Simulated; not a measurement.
# MgO: a line through a two-coordinate scan, part 2 of 2

How does the energy of MgO (P6_3/mmc, No. 194; 4 atoms in the cell) vary with amplitude of mode 4 (288 cm⁻¹), at amplitude of mode 7 (405 cm⁻¹) = −0.143 Å?

DFT PBEsol, scalar-relativistic, plane waves, PAW. Earlier steps stand in the parts before.

## Step 6: Variant: ecutwfc 800 eV, dispersion d3bj

input.yaml reads:

```yaml
crystal:
  lattice:
    - [3.4947663863, 0.0, 0.0]
    - [-1.7473831932, 3.0265564708, 0.0]
    - [0.0, 0.0, 4.1947132299]
  atoms:
    - { symbol: Mg, position: [0.6457210606, 0.3333333333, 0.7159094693] }
    - { symbol: Mg, position: [0.3542789394, 0.6666666667, 0.2840905307] }
    - { symbol: O, position: [0.6820886803, 0.3333333333, 0.2464241736] }
    - { symbol: O, position: [0.3179113197, 0.6666666667, 0.7535758264] }
basis:
  ecutwfc: "800 eV"
kpoints:
  mp_grid: { grid: [9, 9, 6] }
hamiltonian:
  xc: pbesol
  pseudopotentials: { kind: paw, paw: { folder: soft_1 } }
  dispersion: d3bj
scf:
  occupations: { method: gaussian, width: 0.05 }
output:
  forces: true
  eigenvalues: true
  stress: true
```

Command:

```sh
$ dft run input.yaml --threads 1 --pin off --max-ram 2048MiB --backend cpu --events-out ev --progress --plain --runs-dir out
```

Output (excerpt; [...] marks lines left out):

```text
Warning: <dir> the record states the generating functional pbe (its physics header spells it `PBE`), which answers neither for hamiltonian.xc's functional nor for the pbesol family's — results may be inconsistent (PPs are generated against a specific XC)
[...]
Warning: RAYON_NUM_THREADS=1 ignored (pool sized by the plan → 1); use --threads N
[...]
Pseudopotentials: kind: paw
Pseudopotential: Mg, paw, valence charge 10, recommended cutoff 420 eV (normal), <dir>
Pseudopotential: O, paw, valence charge 6, recommended cutoff 420 eV (normal), <dir>
Functional definition: PBEsol
[...]
Crystal: 4 atoms, lattice volume = 44.368 Å³
Basis set: ecut = 800 eV, 2239 PW (Γ), exchange–correlation on 72×72×80 points (8 copies of the dense FFT grid, shifted against one another)
Bands: 20, of which v1, the nominal top of the filled ones, is band 16 counted from 1 (15 counted from 0)
Symmetry: 2 space group operations
Space group: P-1 (ITA 2), of the structure as read, at distance tolerance 3.5e-5 Å
k-points: 244 of 486
[...]
SCF iter   1: F=—  HF=-4952.297642 eV  |F-HF|=—  |Δ(HF+E_count)|=         —  Δρ=6.83e-2  dr2=1.62e0  ethr=3.10e-3  ⟨swp⟩=6.0  Hψ=25152  notcnv=0
[...]
SCF iter   8: F=-4951.970173 eV  HF=-4951.970173 eV  |F-HF|=5.74e-9  |Δ(HF+E_count)|=   3.32e-7  Δρ=3.71e-6  dr2=6.20e-9  ethr=3.13e-10  ⟨swp⟩=6.8  Hψ=22715  notcnv=0
[...]
SCF converged after 8 iterations
Free energy (F): -4951.970173 eV
[...]
E sigma→0 (E₀):  -4951.970173 eV
Fermi energy:    7.525854 eV
[...]
--- Forces (eV/Å), atoms counted from 1 ---
  atom   1  Mg     0.57199693    -0.05615928     2.20045237
  atom   2  Mg    -0.57199693     0.05615928    -2.20045237
  atom   3  O     -0.25299488    -0.01425639     0.08373945
  atom   4  O      0.25299488     0.01425639    -0.08373945
[...]
--- Stress (GPa, compression-positive) ---
       -2.632245      -0.888981       0.931427
       -0.888974      -2.242597      -0.159662
        0.931425      -0.159659       1.857390
  P = ⅓ Tr σ = -1.0058 GPa (-10.058 kbar)
--- Band table (eV; the first three rows and the last of 244) ---
  k-point 0: bands = ["-65.9900", "-65.9714", "-32.9817", "-32.9589", "-32.9453", "-32.9226", "-32.9133", "-32.8885", "-10.9108", "-9.5130", "2.3211", "4.1534", "4.2434", "4.9802", "5.2311", "5.9194", "9.1323", "15.1591", "17.8083", "17.9155"]
[...]
```

Wall time 8.8 s (1 thread of AMD EPYC 9R45 (Zen 5), shared host); peak memory 0.71 GiB.

```tsv
run	ending	energy change	pressure (GPa)	gap (eV)	force (eV/Å)	cycles	time
step 5	converged	0	2.1	3.21	2.28	8	4.9 s
variant	converged	-210.0 meV/atom (offset of the dispersion model)	-1.0	3.21	2.27	8	8.8 s
```

Changing the cutoff and dispersion term moves the energy by -210.0 meV/atom, and the pressure goes from 2.1 to -1.0 GPa. Cost: 8.8 s against 4.9 s.

## Step 7: Point (−0.049 Å, −0.143 Å)

input.yaml reads:

```yaml
crystal:
  lattice:
    - [3.4947663863, 0.0, 0.0]
    - [-1.7473831932, 3.0265564708, 0.0]
    - [0.0, 0.0, 4.1947132299]
  atoms:
    - { symbol: Mg, position: [0.6527029293, 0.3333333333, 0.7159094693] }
    - { symbol: Mg, position: [0.3472970707, 0.6666666667, 0.2840905307] }
    - { symbol: O, position: [0.6769480091, 0.3333333333, 0.2464241736] }
    - { symbol: O, position: [0.3230519909, 0.6666666667, 0.7535758264] }
basis:
  ecutwfc: 520.0
kpoints:
  mp_grid: { grid: [9, 9, 6] }
hamiltonian:
  xc: pbesol
  pseudopotentials: { kind: paw, paw: { folder: soft_1 } }
scf:
  occupations: { method: gaussian, width: 0.05 }
output:
  forces: true
  stress: true
  eigenvalues: true
```

Command:

```sh
$ dft run input.yaml --threads 1 --pin off --max-ram 2048MiB --backend cpu --events-out ev --progress --plain --runs-dir out
```

Output (excerpt; [...] marks lines left out):

```text
Warning: <dir> the record states the generating functional pbe (its physics header spells it `PBE`), which answers neither for hamiltonian.xc's functional nor for the pbesol family's — results may be inconsistent (PPs are generated against a specific XC)
[...]
Warning: RAYON_NUM_THREADS=1 ignored (pool sized by the plan → 1); use --threads N
[...]
[... 4 set-up lines as earlier in the session ...]
[...]
Crystal: 4 atoms, lattice volume = 44.368 Å³
Basis set: ecut = 520 eV, 1179 PW (Γ), exchange–correlation on 54×54×64 points (8 copies of the dense FFT grid, shifted against one another)
Bands: 20, of which v1, the nominal top of the filled ones, is band 16 counted from 1 (15 counted from 0)
[... 2 set-up lines as earlier in the session ...]
k-points: 244 of 486
[...]
SCF iter   1: F=—  HF=-4951.487332 eV  |F-HF|=—  |Δ(HF+E_count)|=         —  Δρ=6.82e-2  dr2=1.62e0  ethr=3.10e-3  ⟨swp⟩=6.0  Hψ=25033  notcnv=0
[...]
SCF iter   8: F=-4951.160859 eV  HF=-4951.160859 eV  |F-HF|=5.82e-9  |Δ(HF+E_count)|=   3.51e-7  Δρ=3.55e-6  dr2=5.71e-9  ethr=3.13e-10  ⟨swp⟩=6.4  Hψ=22585  notcnv=0
[...]
SCF converged after 8 iterations
Free energy (F): -4951.160859 eV
[...]
E sigma→0 (E₀):  -4951.160859 eV
Fermi energy:    7.524228 eV
[...]
--- Forces (eV/Å), atoms counted from 1 ---
  atom   1  Mg     0.38135695    -0.02500000     2.19715514
  atom   2  Mg    -0.38135695     0.02500000    -2.19715514
  atom   3  O     -0.16852297    -0.00633194     0.07341687
  atom   4  O      0.16852297     0.00633194    -0.07341687
[...]
--- Stress (GPa, compression-positive) ---
        0.612375      -0.603944       0.617591
       -0.603939       0.784954      -0.071096
        0.617589      -0.071094       4.824723
  P = ⅓ Tr σ = 2.0740 GPa (20.740 kbar)
--- Band table (eV; the first three rows and the last of 244) ---
  k-point 0: bands = ["-65.9820", "-65.9639", "-32.9687", "-32.9515", "-32.9419", "-32.9138", "-32.9077", "-32.8809", "-10.9148", "-9.5199", "2.3160", "4.1625", "4.2226", "5.0202", "5.1878", "5.9080", "9.1404", "15.1754", "17.8596", "18.0101"]
[...]
```

Wall time 4.9 s (1 thread of AMD EPYC 9R45 (Zen 5), shared host); peak memory 0.54 GiB.

On the map this point reads 333 meV.

## Step 8: Point (−0.024 Å, −0.143 Å)

input.yaml reads:

```yaml
crystal:
  lattice:
    - [3.4947663863, 0.0, 0.0]
    - [-1.7473831932, 3.0265564708, 0.0]
    - [0.0, 0.0, 4.1947132299]
  atoms:
    - { symbol: Mg, position: [0.659684798, 0.3333333333, 0.7159094693] }
    - { symbol: Mg, position: [0.340315202, 0.6666666667, 0.2840905307] }
    - { symbol: O, position: [0.6718073379, 0.3333333333, 0.2464241736] }
    - { symbol: O, position: [0.3281926621, 0.6666666667, 0.7535758264] }
basis:
  ecutwfc: 520.0
kpoints:
  mp_grid: { grid: [9, 9, 6] }
hamiltonian:
  xc: pbesol
  pseudopotentials: { kind: paw, paw: { folder: soft_1 } }
scf:
  occupations: { method: gaussian, width: 0.05 }
output:
  forces: true
  stress: true
  eigenvalues: true
```

Command:

```sh
$ dft run input.yaml --threads 1 --pin off --max-ram 2048MiB --backend cpu --events-out ev --progress --plain --runs-dir out
```

Output (excerpt; [...] marks lines left out):

```text
[...]
SCF converged after 8 iterations
Free energy (F): -4951.179363 eV
[...]
E sigma→0 (E₀):  -4951.179363 eV
Fermi energy:    7.523168 eV
[...]
--- Forces (eV/Å), atoms counted from 1 ---
  atom   1  Mg     0.19076306    -0.00625538     2.19451603
  atom   2  Mg    -0.19076306     0.00625538    -2.19451603
  atom   3  O     -0.08430537    -0.00157899     0.06696697
  atom   4  O      0.08430537     0.00157899    -0.06696697
[...]
--- Stress (GPa, compression-positive) ---
        0.713926      -0.303485       0.307903
       -0.303482       0.757006      -0.017804
        0.307902      -0.017802       4.730302
  P = ⅓ Tr σ = 2.0671 GPa (20.671 kbar)
--- Band table (eV; the first three rows and the last of 244) ---
  k-point 0: bands = ["-65.9772", "-65.9594", "-32.9600", "-32.9464", "-32.9413", "-32.9079", "-32.9049", "-32.8762", "-10.9173", "-9.5242", "2.3129", "4.1739", "4.2040", "5.0610", "5.1449", "5.9012", "9.1452", "15.1850", "17.8913", "18.1107"]
[...]
```

Wall time 5 s (1 thread of AMD EPYC 9R45 (Zen 5), shared host); peak memory 0.53 GiB.

That is 314 meV from the zero.

## Step 9: Point (0.000 Å, −0.143 Å)

input.yaml reads:

```yaml
crystal:
  lattice:
    - [3.4947663863, 0.0, 0.0]
    - [-1.7473831932, 3.0265564708, 0.0]
    - [0.0, 0.0, 4.1947132299]
  atoms:
    - { symbol: Mg, position: [0.6666666667, 0.3333333333, 0.7159094693] }
    - { symbol: Mg, position: [0.3333333333, 0.6666666667, 0.2840905307] }
    - { symbol: O, position: [0.6666666667, 0.3333333333, 0.2464241736] }
    - { symbol: O, position: [0.3333333333, 0.6666666667, 0.7535758264] }
basis:
  ecutwfc: 520.0
kpoints:
  mp_grid: { grid: [9, 9, 6] }
hamiltonian:
  xc: pbesol
  pseudopotentials: { kind: paw, paw: { folder: soft_1 } }
scf:
  occupations: { method: gaussian, width: 0.05 }
output:
  forces: true
  stress: true
  eigenvalues: true
```

Command:

```sh
$ dft run input.yaml --threads 1 --pin off --max-ram 2048MiB --backend cpu --events-out ev --progress --plain --runs-dir out
```

Output (excerpt; [...] marks lines left out):

```text
[...]
SCF converged after 8 iterations
Free energy (F): -4951.185532 eV
[...]
E sigma→0 (E₀):  -4951.185532 eV
Fermi energy:    7.522815 eV
[...]
--- Forces (eV/Å), atoms counted from 1 ---
  atom   1  Mg    -0.00000000     0.00000000     2.19364626
  atom   2  Mg    -0.00000000    -0.00000000    -2.19364626
  atom   3  O      0.00000000    -0.00000000     0.06480291
  atom   4  O     -0.00000000     0.00000000    -0.06480291
[...]
--- Stress (GPa, compression-positive) ---
        0.747688       0.000000       0.000000
        0.000000       0.747688      -0.000000
        0.000000      -0.000000       4.699049
  P = ⅓ Tr σ = 2.0648 GPa (20.648 kbar)
--- Band table (eV; the first three rows and the last of 62) ---
  k-point 0: bands = ["-65.9756", "-65.9579", "-32.9569", "-32.9430", "-32.9430", "-32.9049", "-32.9049", "-32.8747", "-10.9181", "-9.5256", "2.3119", "4.1878", "4.1878", "5.1026", "5.1026", "5.8989", "9.1467", "15.1882", "17.9020", "18.2182"]
[...]
```

Run time: 1.4 s. Hardware: 1 thread of AMD EPYC 9R45 (Zen 5), shared host; peak memory 0.4 GiB.

Energy on the map's scale: 308 meV.

## Step 10: The line in numbers

What follows sums up all 2 parts.

| amplitude of mode 4 (288 cm⁻¹), largest displacement (Å) | step | energy (meV) | slope (meV per Å) | pressure (GPa) | band gap on the k-mesh (eV) | largest force on an atom (eV/Å) |
| --- | --- | --- | --- | --- | --- | --- |
| −0.122 | 3 | 462 | −2518 | 2.128 | 3.151 | 2.42 |
| −0.098 | 4 | 407 | −2018 | 2.104 | 3.186 | 2.34 |
| −0.073 | 5 | 364 | −1515 | 2.086 | 3.213 | 2.27 |
| −0.049 | 7 | 333 | −1011 | 2.074 | 3.232 | 2.23 |
| −0.024 | 8 | 314 | −506 | 2.067 | 3.244 | 2.20 |
| 0.000 | 9 | 308 | 0 | 2.065 | 3.248 | 2.19 |
| 0.024 | – | 314 | 506 | 2.067 | 3.244 | 2.20 |
| 0.049 | – | 333 | 1011 | 2.074 | 3.232 | 2.23 |
| 0.073 | – | 364 | 1515 | 2.086 | 3.213 | 2.27 |
| 0.098 | – | 407 | 2018 | 2.104 | 3.186 | 2.34 |
| 0.122 | – | 462 | 2518 | 2.128 | 3.151 | 2.42 |

Energies count from the relaxed high-symmetry cell. Rows without a step come from runs not printed here or follow by symmetry. Slopes come from the forces (and the stress, where the cell changes), not from differences of energies.

```tsv
run	outcome
step 6, run with ecutwfc 800 eV, dispersion d3bj (against step 5)	-210.0 meV/atom; the pressure goes from 2.1 to -1.0 GPa
```

What this shows: The lowest point of the line is at 0.000 Å, 308 meV from the zero. Energies and slopes round the minimum, fitted together, put the minimum at 0.0000 Å, with a curvature of about 21000 meV per Å². The highest point computed, at −0.122 Å, lies 154 meV above the lowest. This is one cut through a surface in two coordinates; the map's lowest point lies off it. With the other coordinates free, the energies away from the reference would be the same or lower.

The gaps are Kohn-Sham values of a semilocal functional, not quasiparticle or optical gaps. Such gaps usually fall short of the measured ones.
